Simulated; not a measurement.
# AlGaAs2: relaxation and set-up runs, part 2 of 2

Aim: relax AlGaAs2, then run the references that a scan would need.

DFT PBE, scalar-relativistic, plane waves, PAW.

## (4) Changed: mp_grid.grid [14, 14, 14], lower_state_search off, ecutwfc left out

File input.yaml:

```yaml
crystal:
  lattice:
    - [2.0286558803, 1.1712450186, 6.6234030936]
    - [-2.0286558803, 1.1712450186, 6.6234030936]
    - [0.0, -2.3424900372, 6.6234030936]
  atoms:
    - { symbol: Al, position: [0.9997297172, 0.9997297172, 0.9997297172] }
    - { symbol: Ga, position: [0.500162539, 0.500162539, 0.500162539] }
    - { symbol: As, position: [0.1246329953, 0.1246329953, 0.1246329953] }
    - { symbol: As, position: [0.6254757485, 0.6254757485, 0.6254757485] }
kpoints:
  mp_grid: { grid: [14, 14, 14] }
hamiltonian:
  xc: pbe
  pseudopotentials: { kind: paw, paw: { folder: soft_1 } }
scf:
  occupations: { method: gaussian, width: 0.02 }
  lower_state_search: "off"
output:
  forces: true
  eigenvalues: true
  stress: true
```

Run with:

```bash
dft run input.yaml --threads 1 --pin off --max-ram 2048MiB --backend cpu --events-out ev --progress --plain --runs-dir out
```

Log, cut to the lines that bear on the results:

```text
Warning: RAYON_NUM_THREADS=1 ignored (pool sized by the plan → 1); use --threads N
[...]
Pseudopotentials: kind: paw
Pseudopotential: Al, paw, valence charge 3, recommended cutoff 420 eV (normal), <dir>
Pseudopotential: Ga, paw, valence charge 13, recommended cutoff 420 eV (normal), <dir>
Pseudopotential: As, paw, valence charge 15, recommended cutoff 420 eV (normal), <dir>
Functional definition: PBE
[...]
Crystal: 4 atoms, lattice volume = 94.425 Å³
Basis set: ecut = 420 eV, 1853 PW (Γ), FFT grids on a1−a3, a2−a3, a3, exchange–correlation on 60×60×96 points (8 copies of the dense FFT grid, shifted against one another)
Bands: 28, of which v1, the nominal top of the filled ones, is band 23 counted from 1 (22 counted from 0)
Symmetry: 6 space group operations
Space group: R3m (ITA 160), of the structure as read, at distance tolerance 4.6e-5 Å
k-points: 288 of 2744 (time reversal used)
[...]
SCF iter   1: F=—  HF=-14034.687932 eV  |F-HF|=—  |Δ(HF+E_count)|=         —  Δρ=4.07e-2  dr2=1.10e0  ethr=3.10e-3  ⟨swp⟩=6.4  Hψ=35254  notcnv=0
[...]
SCF iter   9: F=-14034.486560 eV  HF=-14034.486560 eV  |F-HF|=2.09e-9  |Δ(HF+E_count)|=   2.81e-7  Δρ=4.37e-6  dr2=1.75e-8  ethr=2.17e-10  ⟨swp⟩=6.1  Hψ=35005  notcnv=0
[...]
SCF converged after 9 iterations
Free energy (F): -14034.486560 eV
[...]
E sigma→0 (E₀):  -14034.486560 eV
Fermi energy:    6.871474 eV
[...]
--- Forces (eV/Å), atoms counted from 1 ---
  atom   1  Al     0.00000000    -0.00000000     0.00068599
  atom   2  Ga     0.00000000     0.00000000    -0.00087049
  atom   3  As     0.00000000    -0.00000000     0.00169726
  atom   4  As     0.00000000    -0.00000000    -0.00150844
[...]
--- Stress (GPa, compression-positive) ---
        0.007036       0.000000       0.000000
        0.000000       0.007036       0.000000
        0.000000       0.000000       0.008709
  P = ⅓ Tr σ = 0.0076 GPa (0.076 kbar)
--- Band table (eV; the first three rows and the last of 288) ---
[... band rows left out ...]
[...]
```

Wall time 51 s (1 thread of AMD EPYC 7R43 (Zen 3), shared host); peak memory 0.84 GiB.

| run | ending | energy change | pressure (GPa) | gap (eV) | force (eV/Å) | cycles | time |
| --- | --- | --- | --- | --- | --- | --- | --- |
| step 3 | converged | 0 | 0.0 | 0.69 | 0.00 | - | 71 s |
| variant | converged | -0.4 meV/atom | 0.0 | 0.69 | 0.00 | 9 | 51 s |

Changing the k-point mesh and search for lower states leaves the energy as it was (-0.4 meV/atom).

## (5) Reference cell

File input.yaml:

```yaml
crystal:
  lattice:
    - [2.0286558803, 1.1712450186, 6.6234030936]
    - [-2.0286558803, 1.1712450186, 6.6234030936]
    - [0.0, -2.3424900372, 6.6234030936]
  atoms:
    - { symbol: Al, position: [0.9997297172, 0.9997297172, 0.9997297172] }
    - { symbol: Ga, position: [0.500162539, 0.500162539, 0.500162539] }
    - { symbol: As, position: [0.1246329953, 0.1246329953, 0.1246329953] }
    - { symbol: As, position: [0.6254757485, 0.6254757485, 0.6254757485] }
basis:
  ecutwfc: 420
kpoints:
  mp_grid: { grid: [9, 9, 9] }
hamiltonian:
  xc: pbe
  pseudopotentials: { kind: paw, paw: { folder: soft_1 } }
scf:
  occupations: { method: gaussian, width: 0.05 }
output:
  forces: true
  stress: true
  eigenvalues: true
  write_density: true
  write_potential: true
  elf: true
  volumetric_format: npy
```

Run with:

```bash
dft run input.yaml --threads 1 --pin off --max-ram 2048MiB --backend cpu --events-out ev --progress --plain --runs-dir out
```

Log:

```text
Warning: RAYON_NUM_THREADS=1 ignored (pool sized by the plan → 1); use --threads N
basis.fft_grid_basis auto: the FFT boxes are laid along the combinations [[1, -1, 0], [0, 1, 0], [0, -1, 1]] of the cell's own vectors, 4.057, 7.025 and 4.057 Å long. The dense box has 30×48×30 points. Along the cell's own vectors, as sized, it would have 48×48×48, 2.56 times as many. Of the 6 symmetry operations that the crystal satisfies within crystal.symmetry.tolerance (time reversal apart; of a slab, those that keep its plane) the dense box along the cell's own vectors carries 6, and the one as laid loses 4 of those. basis.fft_grid_basis: typed keeps the cell's own vectors: state it where this run's energies or levels are differenced outside the engine with another run's, or held beside a run that keeps those vectors. Those combinations have planes normal to reciprocal vector 3, as the cell's own vectors have. Each planar average written beside output.write_density, output.write_potential has a row for each plane of the box: 30. The volumetric files lie along those combinations, not along the cell's own vectors: a cube or XSF file states them, and fields.json those of NumPy files.
[... 10 set-up lines as earlier in the session ...]
Crystal: 4 atoms, lattice volume = 94.425 Å³
Basis set: ecut = 420 eV, 1853 PW (Γ), FFT grids on a1−a2, a2, −a2+a3, exchange–correlation on 60×96×60 points (8 copies of the dense FFT grid, shifted against one another)
Bands: 28, of which v1, the nominal top of the filled ones, is band 23 counted from 1 (22 counted from 0)
[... 2 set-up lines as earlier in the session ...]
k-points: 85 of 729 (time reversal used)
[... 10 set-up lines as earlier in the session ...]
SCF iter   1: F=—  HF=-14034.686709 eV  |F-HF|=—  |Δ(HF+E_count)|=         —  Δρ=4.07e-2  dr2=1.10e0  ethr=3.10e-3  ⟨swp⟩=6.3  Hψ=10341  notcnv=0
preconditioner: auto → Resta (q_TF=auto, 2.420 Å⁻¹)  ε∞=3.3  [insulator: Δε(μ)=0.745 eV  Ē_g=12.743 eV  σ=0.050 eV  W_gap=1.00  n_scr=28 (ndim 8)  ℏωp=19.5 eV  f_vac=0.000  D(μ)=0.00/eV (n_scr^D=0)  ε∞_Penn≈3.3]
SCF iter   2: F=—  HF=-14034.549312 eV  |F-HF|=—  |Δ(HF+E_count)|=   1.37e-1  Δρ=2.20e-2  dr2=3.64e-1  ethr=2.39e-3  ⟨swp⟩=2.0  Hψ=3400  notcnv=0  defer=85
SCF iter   3: F=—  HF=-14034.497296 eV  |F-HF|=—  |Δ(HF+E_count)|=   5.20e-2  Δρ=4.43e-3  dr2=1.93e-2  ethr=7.92e-4  ⟨swp⟩=2.1  Hψ=3749  notcnv=0  defer=85
SCF iter   4: F=—  HF=-14034.481584 eV  |F-HF|=—  |Δ(HF+E_count)|=   1.57e-2  Δρ=1.99e-3  dr2=3.19e-3  ethr=4.20e-5  ⟨swp⟩=2.2  Hψ=4181  notcnv=0  defer=85
SCF iter   5: F=—  HF=-14034.484794 eV  |F-HF|=—  |Δ(HF+E_count)|=   3.21e-3  Δρ=4.58e-4  dr2=2.75e-4  ethr=6.94e-6  ⟨swp⟩=2.0  Hψ=3518  notcnv=0  defer=85
SCF iter   6: F=—  HF=-14034.485011 eV  |F-HF|=—  |Δ(HF+E_count)|=   2.17e-4  Δρ=1.90e-4  dr2=4.14e-5  ethr=5.98e-7  ⟨swp⟩=2.0  Hψ=4250  notcnv=0  defer=85
SCF iter   7: F=—  HF=-14034.485058 eV  |F-HF|=—  |Δ(HF+E_count)|=   4.66e-5  Δρ=7.23e-5  dr2=3.73e-6  ethr=9.00e-8  ⟨swp⟩=2.0  Hψ=4020  notcnv=0  defer=83
SCF iter   8: F=—  HF=-14034.485067 eV  |F-HF|=—  |Δ(HF+E_count)|=   9.16e-6  Δρ=1.70e-5  dr2=2.58e-7  ethr=8.12e-9  ⟨swp⟩=2.0  Hψ=2978  notcnv=0  defer=83
SCF iter   9: F=-14034.485067 eV  HF=-14034.485067 eV  |F-HF|=2.47e-9  |Δ(HF+E_count)|=   2.78e-7  Δρ=4.36e-6  dr2=1.75e-8  ethr=2.17e-10  ⟨swp⟩=13.3  Hψ=20568  notcnv=0
SCF 1 converged in 9 iterations: F = -14034.485067 eV  dr2 = 1.75e-8
  Residual-converged pass: ⟨swp⟩=1.0  Hψ=2721  notcnv=0  max |occ|·‖R‖ = 7.1e-9 eV (tolerance 1.0e-8 eV)  dr2=1.75e-8  dr2_onsite=3.67e-8  max |Δocc| = 1.2e-31
SCF converged after 9 iterations
Free energy (F): -14034.485067 eV
Harris-Foulkes:  -14034.485067 eV  (|F-HF|=2.47e-9)
Internal energy: -14034.485067 eV  (E = F + TS)
E sigma→0 (E₀):  -14034.485067 eV
Fermi energy:    6.872959 eV
--- Per-component energies (eV) ---
  E_band       = -617.353353
  E_kinetic    = 328.541024
  E_local      = -6472.364920  (includes V_loc(G=0)·N_el)
  E_nonlocal   = -869.608959
  E_hartree    = 3631.488370
  E_xc         = -241.184642
  E_vxc        = -231.793644  (∫ρ·V_xc dr)
  E_paw        = -6487.826895  (= ΣΔE_a)
  E_vpaw       = -635.101089  (= ΣTr[D̂ρ^β])
  E_aug_tail   = -0.000234  (compensation charges beyond the density's cutoff)
  E_ewald      = -3923.528811
  E_smearing   = -0.000000  (= −TS)
  E_closure    = 0.000000  (closes the sum)
  Σ components = -14034.485067   (vs F -14034.485067, Δ=0.00e0)
--- Forces (eV/Å), atoms counted from 1 ---
  atom   1  Al     0.00000000    -0.00000000     0.00019958
  atom   2  Ga     0.00000000     0.00000000    -0.00171719
  atom   3  As     0.00000000     0.00000000     0.00214866
  atom   4  As     0.00000000    -0.00000000    -0.00062680
  max |Σ_I F_I| component: 4.25e-6 eV/Å
--- Stress (GPa, compression-positive) ---
        0.004100       0.000000       0.000000
        0.000000       0.004100       0.000000
        0.000000       0.000000      -0.002670
  P = ⅓ Tr σ = 0.0018 GPa (0.018 kbar)
--- Band table (eV; the first three rows and the last of 85) ---
  k-point 0: bands = ["-28.2957", "-28.2957", "-28.2731", "-28.2728", "-28.2728", "-28.1663", "-28.1550", "-28.1550", "-28.1374", "-28.1374", "-8.0281", "-7.9863", "-7.9863", "-7.9292", "-7.9292", "-5.5218", "-4.0281", "0.6197", "5.5604", "5.5604", "6.4986", "6.5289", "6.5289", "7.2145", "8.2771", "10.4949", "10.4949", "10.4955"]
  k-point 1: bands = ["-28.2957", "-28.2956", "-28.2730", "-28.2728", "-28.2728", "-28.1663", "-28.1551", "-28.1550", "-28.1374", "-28.1373", "-8.0286", "-7.9891", "-7.9835", "-7.9306", "-7.9289", "-5.4060", "-3.9568", "0.6998", "4.6963", "5.2389", "5.4177", "6.2560", "6.3103", "8.3125", "9.0404", "10.2772", "10.8878", "10.8990"]
  k-point 2: bands = ["-28.2958", "-28.2952", "-28.2729", "-28.2728", "-28.2728", "-28.1661", "-28.1552", "-28.1550", "-28.1374", "-28.1370", "-8.0340", "-7.9920", "-7.9769", "-7.9340", "-7.9279", "-5.0729", "-3.7732", "0.8638", "3.4889", "3.7163", "5.1154", "5.7070", "5.7481", "8.9899", "9.4746", "10.1198", "11.6574", "11.7547"]
  k-point 84: bands = ["-28.2957", "-28.2956", "-28.2730", "-28.2728", "-28.2728", "-28.1663", "-28.1551", "-28.1550", "-28.1374", "-28.1373", "-8.0300", "-7.9885", "-7.9835", "-7.9306", "-7.9289", "-4.9457", "-4.6842", "2.4252", "3.1265", "4.9622", "5.5108", "5.5435", "6.0874", "8.8607", "9.4155", "10.4458", "11.2046", "11.2103"]
```

Wall time 22 s (1 thread of AMD EPYC 7R43 (Zen 3), shared host); peak memory 0.5 GiB.

Axes a, b and c in the maps are those of this run's conventional cell (a, b, c = 4.057, 4.057, 19.870 Å).

Density in a lattice plane of the grid's cell (edges 4.06 and 19.87 Å, at 0.000 of the third edge), which holds Al and Ga and As.

Ten even steps from ' ' (0.02 e/Å³) to '@' (45.97 e/Å³):
```
            
            
            
            
            
            
..          
..          
            
@@          
            
            
            
            
            
            
..          
..          
            
            
```
Columns run along the first of these edges and rows up along the second, over one cell in 6 and 20 even steps from the bottom left corner. Atoms in the plane (fractional): Al at (1.00, 1.00), Ga at (1.00, 0.50), As at (1.00, 0.12), As at (0.00, 0.63).

ELF in the same plane.

Values, 12 rows by 6 columns:
```
0.09 0.16 0.33 0.43 0.33 0.16
0.02 0.13 0.48 0.54 0.48 0.13
0.01 0.05 0.33 0.53 0.33 0.05
0.58 0.70 0.69 0.31 0.69 0.70
0.69 0.67 0.34 0.05 0.34 0.67
0.27 0.18 0.47 0.52 0.47 0.18
0.10 0.13 0.33 0.45 0.33 0.13
0.02 0.16 0.69 0.88 0.69 0.16
0.01 0.05 0.33 0.54 0.33 0.05
0.61 0.68 0.49 0.25 0.49 0.68
0.72 0.70 0.33 0.05 0.33 0.70
0.97 0.31 0.69 0.57 0.69 0.31
```
Columns run along the first of these edges and rows up along the second, over one cell in 6 and 12 even steps from the bottom left corner. Atoms in the plane (fractional): Al at (1.00, 1.00), Ga at (1.00, 0.50), As at (1.00, 0.12), As at (0.00, 0.63).

Both are smooth fields of the valence electrons: close to the nuclei they are not physical.

The highest ELF values outside the cores: 0.92 on the Al–As line, 1.1 Å from Al; 0.79 on the As–Ga line, 1.1 Å from As.

## (6) Changing settings: dr2_threshold 1.0e-11

Changes to input.yaml since step 5:

```diff
@@ -19,9 +19,6 @@
   occupations: { method: gaussian, width: 0.05 }
+  convergence: { dr2_threshold: 1.0e-11 }
 output:
   forces: true
+  eigenvalues: true
   stress: true
-  eigenvalues: true
-  write_density: true
-  write_potential: true
-  elf: true
-  volumetric_format: npy
```

Run with:

```bash
dft run input.yaml --threads 1 --pin off --max-ram 2048MiB --backend cpu --events-out ev --progress --plain --runs-dir out
```

Log, cut to the lines that bear on the results:

```text
Warning: RAYON_NUM_THREADS=1 ignored (pool sized by the plan → 1); use --threads N
[...]
[... 5 set-up lines as earlier in the session ...]
[...]
Crystal: 4 atoms, lattice volume = 94.425 Å³
Basis set: ecut = 420 eV, 1853 PW (Γ), FFT grids on a1−a3, a2−a3, a3, exchange–correlation on 60×60×96 points (8 copies of the dense FFT grid, shifted against one another)
Bands: 28, of which v1, the nominal top of the filled ones, is band 23 counted from 1 (22 counted from 0)
[... 2 set-up lines as earlier in the session ...]
k-points: 85 of 729 (time reversal used)
[...]
the search or the solves at the SCF's close seem to have found levels that the self-consistency loop had missed (the run counts 2). By its estimate they hold under 1e-12 electrons; where the run keeps them, the occupations were computed again with them
[...]
SCF converged after 14 iterations
Free energy (F): -14034.485067 eV
[...]
E sigma→0 (E₀):  -14034.485067 eV
Fermi energy:    6.872987 eV
[...]
--- Forces (eV/Å), atoms counted from 1 ---
  atom   1  Al     0.00000000    -0.00000000     0.00021479
  atom   2  Ga     0.00000000     0.00000000    -0.00174888
  atom   3  As    -0.00000000    -0.00000000     0.00218163
  atom   4  As     0.00000000    -0.00000000    -0.00064789
[...]
--- Stress (GPa, compression-positive) ---
        0.004056       0.000000       0.000000
        0.000000       0.004056       0.000000
        0.000000       0.000000      -0.002695
  P = ⅓ Tr σ = 0.0018 GPa (0.018 kbar)
--- Band table (eV; the first three rows and the last of 85) ---
[... band rows left out ...]
[...]
```

Run time: 23 s. Hardware: 1 thread of AMD EPYC 7R43 (Zen 3), shared host; peak memory 0.51 GiB.

| run | ending | energy change | pressure (GPa) | gap (eV) | force (eV/Å) | cycles | time |
| --- | --- | --- | --- | --- | --- | --- | --- |
| step 5 | converged | 0 | 0.0 | 0.69 | 0.00 | 9 | 22 s |
| variant | converged | 0.0 meV/atom | 0.0 | 0.69 | 0.00 | 14 | 23 s |

Same state: the changed convergence setting leaves the energy within 0.5 meV/atom.

## (7) Zone-centre phonons by finite displacements

Changes to input.yaml since step 5:

```diff
@@ -20,8 +20,8 @@
 output:
-  forces: true
-  stress: true
   eigenvalues: true
-  write_density: true
-  write_potential: true
-  elf: true
-  volumetric_format: npy
+phonons:
+  method: fd
+  supercell: [1, 1, 1]
+  amplitude: 0.02
+  eigenvectors: true
+  dielectric: false
```

Run with:

```bash
dft run input.yaml --threads 1 --pin off --max-ram 2048MiB --backend cpu --events-out ev --progress --plain --runs-dir out
```

Log, cut to the lines that bear on the results:

```text
Warning: RAYON_NUM_THREADS=1 ignored (pool sized by the plan → 1); use --threads N
[...]
[... 5 set-up lines as earlier in the session ...]
[...]
Crystal: 4 atoms, lattice volume = 94.425 Å³
Basis set: ecut = 420 eV, 1853 PW (Γ), exchange–correlation on 96×96×96 points (8 copies of the dense FFT grid, shifted against one another)
Bands: 28, of which v1, the nominal top of the filled ones, is band 23 counted from 1 (22 counted from 0)
[... 1 set-up line as earlier in the session ...]
k-points: 85 of 729 (time reversal used)
[...]
SCF iter   1: F=—  HF=-14034.686633 eV  |F-HF|=—  |Δ(HF+E_count)|=         —  Δρ=4.07e-2  dr2=1.10e0  ethr=3.10e-3  ⟨swp⟩=6.3  Hψ=10322  notcnv=0
[...]
  atom   1  Al     0.00000000    -0.00000000     0.00021759
  atom   2  Ga     0.00000000     0.00000000    -0.00175152
  atom   3  As     0.00000000    -0.00000000     0.00218153
  atom   4  As     0.00000000    -0.00000000    -0.00064783
[...]
--- Band table (eV; the first three rows and the last of 85) ---
[...]
--- Phonons: 8 displaced members + reference (amplitude 0.02 Å, Σ member SCF iterations 59) ---
  symmetry images taken by strict's conditions (phonons.symmetry_images: auto; settled by no image being taken that strict refuses)
  ASR residual: 2.837e-4 → 0.000e0 eV/Å²; symmetrization residual: 1.551e-4 eV/Å²
  largest component of a force at the reference: 2.2e-3 eV/Å
  ASR residual per site (eV/Å²): 9.33e-5 2.21e-4 2.84e-4 2.03e-4
  Γ frequencies (cm⁻¹): 0.00 0.00 0.00 66.20 66.20 203.25 233.48 244.88 244.88 343.75 343.75 347.95
  density of states and harmonic sums: on the 18×18×18 q-mesh, interpolated from the force constants of a 1×1×1 supercell (no non-analytic term)
  largest difference from the sums on the solved wave vectors: F 4.01e-1 eV, S 6.60e-4 and C_V 2.58e-4 eV/K
[...]
```

Wall time 4.1 min (1 thread of AMD EPYC 7R43 (Zen 3), shared host); peak memory 0.82 GiB.

Wavenumbers in cm⁻¹, from the file of eigenvectors (i: imaginary; no LO–TO term): 1: 0, 2: 0, 3: 0, 4: 66, 5: 66, 6: 203, 7: 233, 8: 245, 9: 245, 10: 344, 11: 344, 12: 348. Three modes near zero are the rigid translations.

## (8) Results

This closing draws on all 2 parts. Changes of volume or cell count from the first structure of part 1.

| quantity | value |
| --- | --- |
| relaxed cell (conventional) | a = 4.057 Å, b = 4.057 Å, c = 19.870 Å, α = 90.00°, β = 90.00°, γ = 120.00° |
| space group (0.01 Å) | R3m (No. 160) |
| volume | 23.61 Å³/atom |
| modes | 12 from 0 to 348 cm⁻¹ |
| gap on the mesh | 0.69 eV |
| step 4, run with mp_grid.grid [14, 14, 14], lower_state_search off, ecutwfc left out (against step 3) | -0.4 meV/atom |
| step 6, run with dr2_threshold 1.0e-11 (against step 5) | 0.0 meV/atom |

The relaxed volume is 3.5 % larger than at the start. No mode of this cell is imaginary beyond 10 cm⁻¹; other wave vectors were not probed.

These are semilocal Kohn-Sham gaps, which aren't the measured quantity. Such gaps usually fall short of the measured ones.
